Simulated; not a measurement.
# CH4ClFOSi: one molecule under many settings

How do the results and run time of CH4ClFOSi respond when the settings are drawn wide?

Computed with an electronic-structure code, Gaussian basis. Level: the settings change from run to run.

### Step 1. The geometry

The geometry comes from an earlier relaxation with PBE0-D4 in a triple-zeta def2 set; it is a stationary point, not always the lowest conformer.

SMILES `OC(F)([SiH3])Cl`, 9 atoms, charge 0, spin multiplicity 1.

Atoms are counted from 1 here; the program's logs count them from 0.

Bond lengths: O1–C2 1.352 Å, O1–H6 0.967 Å, C2–F3 1.371 Å, C2–Si4 1.920 Å, C2–Cl5 1.817 Å, Si4–H7 1.480 Å, Si4–H8 1.483 Å, Si4–H9 1.480 Å. Angles: C2–O1–H6 109.6°, O1–C2–F3 110.1°, O1–C2–Si4 111.2°, O1–C2–Cl5 110.9°, F3–C2–Si4 110.9°, F3–C2–Cl5 105.2°, Si4–C2–Cl5 108.4°, C2–Si4–H7 107.1°, C2–Si4–H8 107.9°, C2–Si4–H9 107.8°, H7–Si4–H8 111.1°, H7–Si4–H9 111.6°, H8–Si4–H9 111.2°.

### Step 2. rPW86-PBE/aug-cc-pVDZ

Set apart from the defaults: a grid of angular degree 23, rVV10 dispersion.

Contents of in.yaml:

```yaml
crystal:
  periodic: [false, false, false]
  atoms:
    - {symbol: O, position_ang: [-0.860832, 0.029986, 1.389123]}
    - {symbol: C, position_ang: [-0.609848, 0.257790, 0.080816]}
    - {symbol: F, position_ang: [-1.639993, -0.219880, -0.687337]}
    - {symbol: Si, position_ang: [1.061865, -0.523839, -0.450596]}
    - {symbol: Cl, position_ang: [-0.544174, 2.040255, -0.266627]}
    - {symbol: H, position_ang: [-1.669499, 0.492183, 1.650034]}
    - {symbol: H, position_ang: [1.230760, -0.250641, -1.894940]}
    - {symbol: H, position_ang: [0.988164, -1.981606, -0.188946]}
    - {symbol: H, position_ang: [2.132156, 0.109554, 0.351375]}
basis:
  gaussian: {orbitals: aug-cc-pVDZ, final_grid: {core_spheres: 8, valence_spheres: 7, degree: 23}}
hamiltonian: {xc: {name: rPW86-PBE}, dispersion: rvv10}
```

Command:

```bash
$ dft run in.yaml --threads 4 --pin off --events-out ev --progress --plain --max-ram 10444MiB
```

What it wrote:

```text
Functional definition: rPW86-PBE+rVV10
  name "rPW86-PBE+rVV10"
  cite "Murray, Lee & Langreth, J. Chem. Theory Comput. 5, 2754 (2009) doi:10.1021/ct900365q"
  cite "Perdew, Burke & Ernzerhof, Phys. Rev. Lett. 77, 3865 (1996) doi:10.1103/PhysRevLett.77.3865"
  cite "Vydrov & Van Voorhis, J. Chem. Phys. 133, 244103 (2010) doi:10.1063/1.3521275"
  cite "Sabatini, Gorni & de Gironcoli, Phys. Rev. B 87, 041108(R) (2013) doi:10.1103/PhysRevB.87.041108"
  parent "pbe"
  exchange = rpw86_x
  correlation = pbe_c + rvv10(6.3, 0.0093)
1501 factors; their error is unknown
mean field evaluation 1: about -26283.3610 eV, gradient 5.8e1 eV
mean field evaluation 2: about -26258.5101 eV, gradient 1.2e2 eV
mean field evaluation 4: about -26289.7587 eV, gradient 1.0e1 eV
mean field evaluation 8: about -26289.9481 eV, gradient 1.6e-1 eV
mean field evaluation 16: about -26289.8838 eV, gradient 9.4e-5 eV
mean field -26289.88380798 eV, -966.1354100199 hartree, gradient 1.6e-5 eV, S^2 0.000000; 0 other end points of the search recorded, 0 dependent functions left out
reference -26289.88396270 eV, -966.1354157058 hartree; 29, 29 occupied and 130, 130 virtual orbitals, 1501 factors
Total energy: -26289.88396270 eV, -966.1354157058 hartree
```

Run time: 1.9 s. Hardware: 4 threads of AMD EPYC 7B13, shared host.

### Step 3. CCSD(T)/6-31++G**

in.yaml: that of step 2 with these lines changed.

```diff
@@ -13,3 +13,4 @@
 basis:
-  gaussian: {orbitals: aug-cc-pVDZ, final_grid: {core_spheres: 8, valence_spheres: 7, degree: 23}}
-hamiltonian: {xc: {name: rPW86-PBE}, dispersion: rvv10}
+  gaussian: {orbitals: "6-31++G**"}
+hamiltonian: {xc: {name: HF}}
+correlation: {method: ccsd_t}
```

The command is unchanged.

What it wrote:

```text
Functional definition: HF
  name "HF"
  cite "Fock, Z. Phys. 61, 126 (1930) doi:10.1007/BF01340294"
  parent pbe
  exchange = exact_x
  correlation = 0
1098 factors; integrals over basis functions are off by at most 1.6e-3 eV
mean field evaluation 1: about -26198.2337 eV, gradient 3.8e1 eV
mean field evaluation 2: about -26198.3226 eV, gradient 3.8e1 eV
mean field evaluation 4: about -26201.6143 eV, gradient 3.5e0 eV
mean field evaluation 8: about -26201.6781 eV, gradient 1.9e-1 eV
mean field evaluation 16: about -26201.5747 eV, gradient 6.4e-1 eV
mean field -26201.67832244 eV, -962.8939182141 hartree, gradient 8.1e-6 eV, S^2 0.000000; 0 other end points of the search recorded, 0 dependent functions left out
13 core orbitals not correlated: weight in the atoms' cores, before any rotation towards them, 1.000 or more for the frozen orbitals, at most 0.000 for the correlated occupied ones
reference -26201.67832244 eV, -962.8939182141 hartree; 16, 16 occupied and 98, 98 virtual orbitals, 1098 factors
second order -19.81695680 eV of doubles, -0.00000000 eV of singles
cycle   1  -20.23096061 eV  change   -4.1e-1 eV  update   1.1e-1
cycle   2  -20.77461266 eV  change   -5.4e-1 eV  update   3.2e-2
cycle   3  -20.90919236 eV  change   -1.3e-1 eV  update   1.7e-2
cycle   4  -20.90438008 eV  change    4.8e-3 eV  update   3.7e-3
cycle   5  -20.90198025 eV  change    2.4e-3 eV  update   1.6e-3
cycle   6  -20.90230800 eV  change   -3.3e-4 eV  update   4.9e-4
cycle   7  -20.90212415 eV  change    1.8e-4 eV  update   1.8e-4
cycle   8  -20.90204868 eV  change    7.5e-5 eV  update   6.4e-5
cycle   9  -20.90207788 eV  change   -2.9e-5 eV  update   2.4e-5
perturbative correction -0.59666166 eV, -0.0219269115 hartree
Total energy: -26223.17706198 eV, -963.6839823199 hartree
```

It took 7.5 s on 4 threads of AMD EPYC 7B13, shared host; peak memory 0.75 GiB.

T1 0.013.

### Step 4. PBEsol/cc-pVTZ

Set apart from the defaults: charge +1, multiplicity 2, atoms shaken by 0.03 Å, a point charge of 1.00 e beside it.

Contents of in.yaml:

```yaml
crystal:
  periodic: [false, false, false]
  atoms:
    - {symbol: O, position_ang: [-0.873254, 0.039920, 1.397682]}
    - {symbol: C, position_ang: [-0.572264, 0.266153, 0.042553]}
    - {symbol: F, position_ang: [-1.646542, -0.193695, -0.716663]}
    - {symbol: Si, position_ang: [1.083199, -0.484869, -0.486405]}
    - {symbol: Cl, position_ang: [-0.581072, 2.077605, -0.256987]}
    - {symbol: H, position_ang: [-1.702622, 0.454879, 1.652398]}
    - {symbol: H, position_ang: [1.232422, -0.275117, -1.878456]}
    - {symbol: H, position_ang: [0.971384, -1.952621, -0.162086]}
    - {symbol: H, position_ang: [2.127133, 0.068117, 0.376598]}
basis:
  gaussian: {orbitals: cc-pVTZ, point_charges: [{charge: 1.00, position_ang: [4.865, -0.610, 0.163]}]}
total_charge: 1
magnetization: {spin_polarized: true, initial_magnetization: 1}
hamiltonian: {xc: {name: PBEsol}}
output: {forces: true}
```

The command is unchanged.

What it wrote:

```text
Functional definition: PBEsol
  name "PBEsol"
  cite "Perdew et al., Phys. Rev. Lett. 100, 136406 (2008) doi:10.1103/PhysRevLett.100.136406"
  cite "Perdew, Burke & Ernzerhof, Phys. Rev. Lett. 77, 3865 (1996) doi:10.1103/PhysRevLett.77.3865"
  parent pbesol
  exchange = pbesol_x
  correlation = pbesol_c
1265 factors; their error is unknown
mean field evaluation 1: about -26172.2134 eV, gradient 6.4e1 eV
mean field evaluation 2: about -26044.1666 eV, gradient 1.6e2 eV
mean field evaluation 4: about -26180.8396 eV, gradient 4.2e1 eV
mean field evaluation 8: about -26187.8665 eV, gradient 4.8e0 eV
mean field evaluation 16: about -26188.0128 eV, gradient 2.0e-1 eV
mean field evaluation 32: about -26187.9598 eV, gradient 8.8e-5 eV
mean field evaluation 64: about -26187.1188 eV, gradient 4.8e0 eV
mean field -26187.95980192 eV, -962.3897718838 hartree, gradient 5.0e-6 eV, S^2 0.751967; 8 other end points of the search recorded, 0 dependent functions left out
the calculation of the forces begins
reference -26187.95983907 eV, -962.3897732490 hartree; 29, 28 occupied and 185, 186 virtual orbitals, 1265 factors
Total energy: -26187.95983907 eV, -962.3897732490 hartree
Atom 0 at    -0.873254     0.039920     1.397682 Å, force     1.885047    -0.166852    -1.435287 eV/Å
Atom 1 at    -0.572264     0.266153     0.042553 Å, force    -3.147923    -0.216894     0.561053 eV/Å
Atom 2 at    -1.646542    -0.193695    -0.716663 Å, force     1.497182     0.262898     0.633073 eV/Å
Atom 3 at     1.083199    -0.484869    -0.486405 Å, force    -0.101295    -0.909851     0.706273 eV/Å
Atom 4 at    -0.581072     2.077605    -0.256987 Å, force     0.188065    -0.169805     0.260623 eV/Å
Atom 5 at    -1.702622     0.454879     1.652398 Å, force    -1.293727     0.617290     0.349897 eV/Å
Atom 6 at     1.232422    -0.275117    -1.878456 Å, force     0.252744     0.349584    -1.523045 eV/Å
Atom 7 at     0.971384    -1.952621    -0.162086 Å, force    -0.215689    -0.142309     0.067789 eV/Å
Atom 8 at     2.127133     0.068117     0.376598 Å, force     0.537629     0.393133     0.301320 eV/Å
Dipole moment:    -0.301672     0.170989     0.175223 e Å
```

It took 9.5 s on 4 threads of AMD EPYC 7B13, shared host; peak memory 0.67 GiB.

Largest force 3.205 eV/Å, ⟨S²⟩ 0.752.

### Step 5. CCSD(T)/aug-cc-pVDZ

Options: coordinates scaled by 1.12, correlated electrons set to all.

Contents of in.yaml:

```yaml
crystal:
  periodic: [false, false, false]
  atoms:
    - {symbol: O, position_ang: [-0.964131, 0.033584, 1.555818]}
    - {symbol: C, position_ang: [-0.683030, 0.288725, 0.090514]}
    - {symbol: F, position_ang: [-1.836792, -0.246266, -0.769818]}
    - {symbol: Si, position_ang: [1.189288, -0.586699, -0.504667]}
    - {symbol: Cl, position_ang: [-0.609475, 2.285085, -0.298622]}
    - {symbol: H, position_ang: [-1.869839, 0.551245, 1.848038]}
    - {symbol: H, position_ang: [1.378451, -0.280718, -2.122333]}
    - {symbol: H, position_ang: [1.106744, -2.219399, -0.211619]}
    - {symbol: H, position_ang: [2.388015, 0.122701, 0.393540]}
basis:
  gaussian: {orbitals: aug-cc-pVDZ}
hamiltonian: {xc: {name: HF}}
correlation: {method: ccsd_t, electrons: all}
```

Same command.

What it wrote:

```text
Functional definition: HF
  name "HF"
  cite "Fock, Z. Phys. 61, 126 (1930) doi:10.1007/BF01340294"
  parent pbe
  exchange = exact_x
  correlation = 0
1546 factors; integrals over basis functions are off by at most 8.4e-4 eV
mean field evaluation 1: about -26195.6674 eV, gradient 4.2e1 eV
mean field evaluation 2: about -26195.6675 eV, gradient 4.2e1 eV
mean field evaluation 4: about -26200.0995 eV, gradient 4.0e0 eV
mean field evaluation 8: about -26200.2249 eV, gradient 1.9e-1 eV
mean field evaluation 16: about -26200.2132 eV, gradient 1.2e0 eV
mean field -26200.22514131 eV, -962.8405147926 hartree, gradient 1.4e-6 eV, S^2 0.000000; 0 other end points of the search recorded, 0 dependent functions left out
reference -26200.22514131 eV, -962.8405147926 hartree; 29, 29 occupied and 130, 130 virtual orbitals, 1546 factors
second order -23.29490675 eV of doubles, -0.00000000 eV of singles
cycle   1  -23.46677514 eV  change   -1.7e-1 eV  update   1.4e-1
cycle   2  -24.19168867 eV  change   -7.2e-1 eV  update   4.8e-2
cycle   3  -24.40682643 eV  change   -2.2e-1 eV  update   2.5e-2
cycle   4  -24.39941766 eV  change    7.4e-3 eV  update   6.0e-3
cycle   5  -24.39545373 eV  change    4.0e-3 eV  update   2.9e-3
cycle   6  -24.39709995 eV  change   -1.6e-3 eV  update   1.1e-3
cycle   7  -24.39686112 eV  change    2.4e-4 eV  update   4.3e-4
cycle   8  -24.39658083 eV  change    2.8e-4 eV  update   1.8e-4
cycle   9  -24.39663166 eV  change   -5.1e-5 eV  update   7.2e-5
cycle  10  -24.39667143 eV  change   -4.0e-5 eV  update   3.2e-5
perturbative correction -0.92462155 eV, -0.0339792154 hartree
Total energy: -26225.54643429 eV, -963.7710551463 hartree
```

Run time: 89 s. Hardware: 4 threads of AMD EPYC 7B13, shared host; peak memory 2.4 GiB.

T1 0.012.

### Step 6. wB97X/cc-pVDZ

Contents of in.yaml:

```yaml
crystal:
  periodic: [false, false, false]
  atoms:
    - {symbol: O, position_ang: [-0.860832, 0.029986, 1.389123]}
    - {symbol: C, position_ang: [-0.609848, 0.257790, 0.080816]}
    - {symbol: F, position_ang: [-1.639993, -0.219880, -0.687337]}
    - {symbol: Si, position_ang: [1.061865, -0.523839, -0.450596]}
    - {symbol: Cl, position_ang: [-0.544174, 2.040255, -0.266627]}
    - {symbol: H, position_ang: [-1.669499, 0.492183, 1.650034]}
    - {symbol: H, position_ang: [1.230760, -0.250641, -1.894940]}
    - {symbol: H, position_ang: [0.988164, -1.981606, -0.188946]}
    - {symbol: H, position_ang: [2.132156, 0.109554, 0.351375]}
basis:
  gaussian: {orbitals: cc-pVDZ}
hamiltonian: {xc: {name: wB97X}}
output: {forces: true}
```

The command is unchanged.

What it wrote:

```text
Functional definition: wB97X
  name "wB97X"
  cite "Chai & Head-Gordon, J. Chem. Phys. 128, 084106 (2008) doi:10.1063/1.2834918"
  cite "Becke, J. Chem. Phys. 107, 8554 (1997) doi:10.1063/1.475007"
  parameter omega = 0.3/bohr
  parameter cx = 0.157706
  parameter cx1 = 0.726479
  parameter cx2 = 1.04760
  parameter cx3 = -5.70635
  parameter cx4 = 13.2794
  parameter css1 = -4.33879
  parameter css2 = 18.2308
  parameter css3 = -31.7430
  parameter css4 = 17.2901
  parameter cos1 = 2.37031
  parameter cos2 = -11.3995
  parameter cos3 = 6.58405
  parameter cos4 = -3.78132
  # The coefficients of nought are those of the uniform gas.
  exchange = spin_sum(e_x_unif_sr(omega)*poly(b97_u_x, 1 - cx, cx1, cx2, cx3, cx4)) + cx*exact_x_sr(omega)
      + exact_x_lr(omega)
  correlation = spin_sum(e_c_pw_same_spin*poly(b97_u_same, 1, css1, css2, css3, css4))
      + integral(e_c_pw_opposite_spin*poly(b97_u_opposite, 1, cos1, cos2, cos3, cos4))
938 factors; integrals over basis functions are off by at most 1.1e-3 eV
270 factors; integrals over basis functions are off by at most 6.8e-6 eV
mean field evaluation 1: about -26261.5696 eV, gradient 4.1e1 eV
mean field evaluation 2: about -26261.7701 eV, gradient 4.3e1 eV
mean field evaluation 4: about -26264.6314 eV, gradient 7.7e-1 eV
mean field evaluation 8: about -26264.7704 eV, gradient 1.3e-1 eV
mean field evaluation 16: about -26264.7704 eV, gradient 3.5e-5 eV
mean field -26264.77042865 eV, -965.2125103521 hartree, gradient 3.5e-5 eV, S^2 0.000000; 0 other end points of the search recorded, 0 dependent functions left out
the calculation of the forces begins
reference -26264.77040167 eV, -965.2125093605 hartree; 29, 29 occupied and 69, 69 virtual orbitals, 938 factors
Total energy: -26264.77040167 eV, -965.2125093605 hartree
Atom 0 at    -0.860832     0.029986     1.389123 Å, force     0.177374    -0.147694     0.243792 eV/Å
Atom 1 at    -0.609848     0.257790     0.080816 Å, force     0.092130     0.064557    -0.015769 eV/Å
Atom 2 at    -1.639993    -0.219880    -0.687337 Å, force    -0.180677    -0.120188    -0.168290 eV/Å
Atom 3 at     1.061865    -0.523839    -0.450596 Å, force    -0.096542    -0.024400     0.047760 eV/Å
Atom 4 at    -0.544174     2.040255    -0.266627 Å, force    -0.028753     0.226259    -0.013514 eV/Å
Atom 5 at    -1.669499     0.492183     1.650034 Å, force    -0.134239     0.080131    -0.034714 eV/Å
Atom 6 at     1.230760    -0.250641    -1.894940 Å, force     0.030705     0.027726    -0.187175 eV/Å
Atom 7 at     0.988164    -1.981606    -0.188946 Å, force    -0.007131    -0.181681     0.027596 eV/Å
Atom 8 at     2.132156     0.109554     0.351375 Å, force     0.147133     0.075290     0.100314 eV/Å
Dipole moment:     0.034759    -0.115030     0.167891 e Å
```

Run time: 2.6 s. Hardware: 4 threads of AMD EPYC 7B13, shared host.

Largest force 0.336 eV/Å, dipole 0.99 D.

(Part 1 of 2 ends here.)
